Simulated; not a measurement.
# HgSe: stress in a strained cell

HgSe is deformed so: equal xx and yy strain of -1 %. What stress and forces result, by LAPW, PAW and all-electron datasets made for the crystal?

Method: DFT PBEsol, scalar-relativistic.

**1. The starting structure**

Symmetry: F-43m, No. 216, cubic system. The conventional cell has a = 6.072 Å, b = 6.072 Å, c = 6.072 Å, α = 90.00°, β = 90.00°, γ = 90.00°. Around Hg (site symmetry -43m) lie 4 Se at 2.63 Å. Se (site symmetry -43m) is surrounded by 4 Hg at 2.63 Å.

Structure file:

```cif
data_structure
_symmetry_space_group_name_H-M 'P 1'
_symmetry_Int_Tables_number 1
_cell_length_a 4.2936
_cell_length_b 4.2936
_cell_length_c 4.2936
_cell_angle_alpha 60.000
_cell_angle_beta 60.000
_cell_angle_gamma 60.000
_cell_volume 55.97
loop_
_atom_site_label
_atom_site_type_symbol
_atom_site_fract_x
_atom_site_fract_y
_atom_site_fract_z
_atom_site_occupancy
Hg1 Hg 0.00000 0.00000 0.00000 1
Se1 Se 0.75000 0.75000 0.75000 1
```

Atoms are numbered in the order of the input: Hg1, Se2.

**2. The deformed structure**

Space group F-43m before, I-4m2 after.

**3. Full-potential LAPW**

Contents of input.yaml:

```yaml
crystal:
  lattice:
    - [0.0, 3.00564, 3.036]
    - [3.00564, 0.0, 3.036]
    - [3.00564, 3.00564, 0.0]
  atoms:
    - { symbol: Hg, position: [0.0, 0.0, 0.0] }
    - { symbol: Se, position: [0.75, 0.75, 0.75] }
kpoints:
  mp_grid: { grid: [8, 8, 8] }
  band_path:
    path:
      - [0.0, 0.0, 0.0]
      - [0.5, 0.0, 0.5]
      - [0.75, 0.25, 0.5]
      - [0.5, 0.5, 0.5]
      - [0.0, 0.0, 0.0]
      - [0.5, 0.5, 0.0]
      - [0.6274875, 0.6274875, 0.254975]
      - [0.3725125, 0.3725125, 0.745025]
      - [0.0, 0.0, 0.0]
    npoints: 5
scf:
  occupations: { method: fermi_dirac, width: 0.01 }
hamiltonian:
  xc: pbesol
  pseudopotentials: { kind: all_electron, lapw: { basis_error: 0.0005 } }
output:
  forces: true
  stress: true
  eigenvalues: true
```

Command:

```bash
> dft run input.yaml --threads 1 --pin off --max-ram 3072MiB --backend cpu --events-out ev --progress --plain --runs-dir out
```

Output, shortened:

```text
LAPW: plane waves up to 8.960 Å⁻¹, error target 5.0e-4 eV per atom; small_component_spin mean_spin; Se in spheres of 1.252 Å, 24 of its electrons in bands, Dirac shells []; Hg in spheres of 1.360 Å, 44 of its electrons in bands, Dirac shells []
[...]
Pseudopotentials: kind: all_electron
Pseudopotential: Hg, LAPW, valence charge 44, Koelling and Harmon's equation, gaussian nucleus
Pseudopotential: Se, LAPW, valence charge 24, Koelling and Harmon's equation, gaussian nucleus
Functional definition: PBEsol
[...]
Crystal: 2 atoms, lattice volume = 54.854 Å³
Basis set: ecut = 305.86078195762343 eV, 645 PW (Γ), exchange–correlation at level 2
Bands: 41, of which v1, the nominal top of the filled ones, is band 34 counted from 1 (33 counted from 0)
Symmetry: 8 space group operations
Space group: I-4m2 (ITA 119), of the structure as read, at distance tolerance 3.8e-5 Å
k-points: 59 of 512 (time reversal used)
[...]
SCF iter   1: F=—  HF=-599765.936482 eV  |F-HF|=—  |Δ(HF+E_count)|=         —  Δρ=2.57e-2  dr2=6.84e-1  ethr=1.01e-3  ⟨swp⟩=2.1  Hψ=14939  notcnv=0
[...]
the basis was enlarged: its passes take 198.5 KiB over the memory plan, 1 of 1 planned eigensolver slots
[...]
SCF iter   7: F=-599765.624833 eV  HF=-599765.624833 eV  |F-HF|=2.51e-8  |Δ(HF+E_count)|=   1.85e-7  Δρ=5.72e-6  dr2=1.03e-8  ethr=5.47e-10  ⟨swp⟩=3.0  Hψ=7257  notcnv=0
[...]
NSCF: frozen V_eff on 41 k-points
SCF converged after 7 iterations
Free energy (F): -599765.624833 eV
[...]
E sigma→0 (E₀):  -599765.624803 eV
Entropy (-TS):   -0.000059 eV (-0.030 meV/atom)
Fermi energy:    10.772762 eV
[...]
--- Forces (eV/Å), atoms counted from 1 ---
  atom   1  Hg     0.00000000     0.00000000    -0.00000000
  atom   2  Se    -0.00000000     0.00000000     0.00000000
[...]
--- Stress (GPa, compression-positive) ---
        2.986952       0.000000       0.000000
        0.000000       2.986952       0.000000
        0.000000       0.000000       2.882346
  P = ⅓ Tr σ = 2.9521 GPa (29.521 kbar)
--- Band table (eV; the first three rows and the last of 59) ---
[...]
```

Run time: 66 s. Hardware: 1 thread of Arm Neoverse V1, shared host; peak memory 0.44 GiB.

This run gives: pressure 2.95 GPa; no gap.

**4. PAW with frozen cores**

Contents of input.yaml:

```yaml
crystal:
  lattice:
    - [0.0, 3.00564, 3.036]
    - [3.00564, 0.0, 3.036]
    - [3.00564, 3.00564, 0.0]
  atoms:
    - { symbol: Hg, position: [0.0, 0.0, 0.0] }
    - { symbol: Se, position: [0.75, 0.75, 0.75] }
kpoints:
  mp_grid: { grid: [8, 8, 8] }
scf:
  occupations: { method: fermi_dirac, width: 0.01 }
hamiltonian:
  xc: pbesol
  pseudopotentials: { kind: paw }
output:
  forces: true
  stress: true
  eigenvalues: true
  efg: { contact_densities: true }
```

Command:

```bash
> dft run input.yaml --threads 1 --pin off --max-ram 3072MiB --backend cpu --events-out ev --progress --plain --runs-dir out
```

Output, shortened:

```text
Hg: output.efg is read without spin–orbit coupling, which moves field gradients at and beside such atoms by some per cent and up to a factor of two; PAW files take it under magnetization.noncollinear and magnetization.spin_orbit
[...]
Pseudopotentials: kind: paw
Pseudopotential: Hg, paw, valence charge 20, recommended cutoff 420 eV (normal)
Pseudopotential: Se, paw, valence charge 16, recommended cutoff 420 eV (normal)
[... 1 set-up line as earlier in the session ...]
[...]
Crystal: 2 atoms, lattice volume = 54.854 Å³
Basis set: ecut = 420 eV, 1067 PW (Γ), exchange–correlation on 60×60×60 points (8 copies of the dense FFT grid, shifted against one another)
Bands: 22, of which v1, the nominal top of the filled ones, is band 18 counted from 1 (17 counted from 0)
[... 2 set-up lines as earlier in the session ...]
[...]
Free energy (F): -19092.603978 eV
[...]
E sigma→0 (E₀):  -19092.603948 eV
Entropy (-TS):   -0.000059 eV (-0.030 meV/atom)
Fermi energy:    9.162434 eV
[...]
--- Forces (eV/Å), atoms counted from 1 ---
  atom   1  Hg    -0.00000000     0.00000000     0.00000000
  atom   2  Se     0.00000000     0.00000000     0.00000000
[...]
--- Stress (GPa, compression-positive) ---
        2.970312       0.000000       0.000000
        0.000000       2.970312       0.000000
        0.000000       0.000000       2.865464
  P = ⅓ Tr σ = 2.9354 GPa (29.354 kbar)
--- PAW observables at the nuclei: V_zz in 10²¹ V/m², potentials from the cell's mean, atoms counted from 1 ---
  atom   1  Hg V_zz =    -0.617754   η = 0.0000   by run symmetry: allowed
            electrostatic potential = -16789.002146 V   contact ρ = 14111500.513738 e/Å³
  atom   2  Se V_zz =    +0.254132   η = 0.0000   by run symmetry: allowed
            electrostatic potential = -4711.398303 V   contact ρ = 262400.876920 e/Å³
--- Band table (eV; the first three rows and the last of 59) ---
[... band rows left out ...]
[...]
```

Run time: 8.2 s. Hardware: 1 thread of Arm Neoverse V1, shared host; peak memory 0.43 GiB.

This run gives: pressure 2.94 GPa; no gap; Vzz Hg1 -0.62 (η = 0.00), Se2 0.25 (η = 0.00) (10²¹ V/m²).

**5. All-electron PAW on datasets made for the crystal**

input.yaml: that of step 4 with these lines changed.

```diff
@@ -14,3 +14,3 @@
   xc: pbesol
-  pseudopotentials: { kind: paw }
+  pseudopotentials: { kind: all_electron, datasets: crystal }
 output:
```

Command:

```bash
> dft run input.yaml --threads 1 --pin off --max-ram 3072MiB --backend cpu --events-out ev --progress --plain --runs-dir out
```

Output, shortened:

```text
[...]
Hg: output.efg is read without spin–orbit coupling, which moves field gradients at and beside such atoms by some per cent and up to a factor of two; PAW files take it under magnetization.noncollinear and magnetization.spin_orbit
[...]
[... 1 set-up line as earlier in the session ...]
Pseudopotential: Hg, paw, valence charge 20, recommended cutoff 240 eV (normal), Koelling and Harmon's equation, gaussian nucleus
Pseudopotential: Se, paw, valence charge 16, recommended cutoff 240 eV (normal), Koelling and Harmon's equation, gaussian nucleus
[... 1 set-up line as earlier in the session ...]
[...]
Crystal: 2 atoms, lattice volume = 54.854 Å³
Basis set: ecut = 240 eV, 459 PW (Γ), exchange–correlation on 48×48×48 points (8 copies of the dense FFT grid, shifted against one another)
Bands: 13, of which v1, the nominal top of the filled ones, is band 9 counted from 1 (8 counted from 0)
[... 1 set-up line as earlier in the session ...]
[...]
  atom   1  Hg     0.00000000     0.00000000     0.00000000
  atom   2  Se     0.00000000    -0.00000000     0.00000000
[...]
--- Stress (GPa, compression-positive) ---
        2.986278      -0.000000      -0.000000
        0.000000       2.986278       0.000000
       -0.000000       0.000000       2.881676
  P = ⅓ Tr σ = 2.9514 GPa (29.514 kbar)
  It holds what live shells' own plane waves past their cutoff add
--- PAW observables at the nuclei: V_zz in 10²¹ V/m², potentials from the cell's mean, atoms counted from 1 ---
  atom   1  Hg V_zz =    -0.605200   η = 0.0000   by run symmetry: allowed
            electrostatic potential = -16785.834201 V   contact ρ = 14102527.956779 e/Å³
  atom   2  Se V_zz =    +0.256961   η = 0.0000   by run symmetry: allowed
            electrostatic potential = -4709.749270 V   contact ρ = 262468.854904 e/Å³
--- Band table (eV; the first three rows and the last of 59) ---
  k-point 0: bands = ["-2.9168", "3.4280", "3.4332", "3.4332", "4.2216", "4.2325", "9.7600", "10.7377", "10.7722", "10.7722", "16.1541"]
[...]
```

Wall time 16 s (1 thread of Arm Neoverse V1, shared host); peak memory 0.63 GiB.

This run gives: pressure 2.95 GPa; no gap; Vzz Hg1 -0.61 (η = 0.00), Se2 0.26 (η = 0.00) (10²¹ V/m²).

**6. Side by side**

Stress (GPa, compression positive):

```csv
method,xx,yy,zz,yz,xz,xy
LAPW,2.99,2.99,2.88,0.00,0.00,0.00
PAW,2.97,2.97,2.87,0.00,0.00,0.00
crystal datasets,2.99,2.99,2.88,0.00,0.00,0.00
```

```
          method  pressure (GPa)  Vzz Hg1 (10²¹ V/m²)  Vzz Se2 (10²¹ V/m²)  SCF cycles, all passes
            LAPW            2.95                    –                    –                       7
             PAW            2.94                -0.62                 0.25                       6
crystal datasets            2.95                -0.61                 0.26                       8
```

**7. Results**

| quantity | value |
| --- | --- |
| pressure | LAPW 2.95, PAW 2.94, crystal datasets 2.95 GPa |
| largest shear or deviatoric stress (LAPW) | 0.07 GPa |

What this shows: The largest part of the stress beyond the pressure is 0.07 GPa in size, in the zz component; the atoms are carried along and not relaxed. No run of the undeformed cell stands beside it, so the pressure holds what the given cell had before the change. PAW: stress within 0.02 GPa of LAPW. Crystal datasets: stress within 0.01 GPa of LAPW. Spin-orbit coupling is left out, though the cell holds Hg; in elements this heavy it can shift bands and gaps by tenths of an eV.
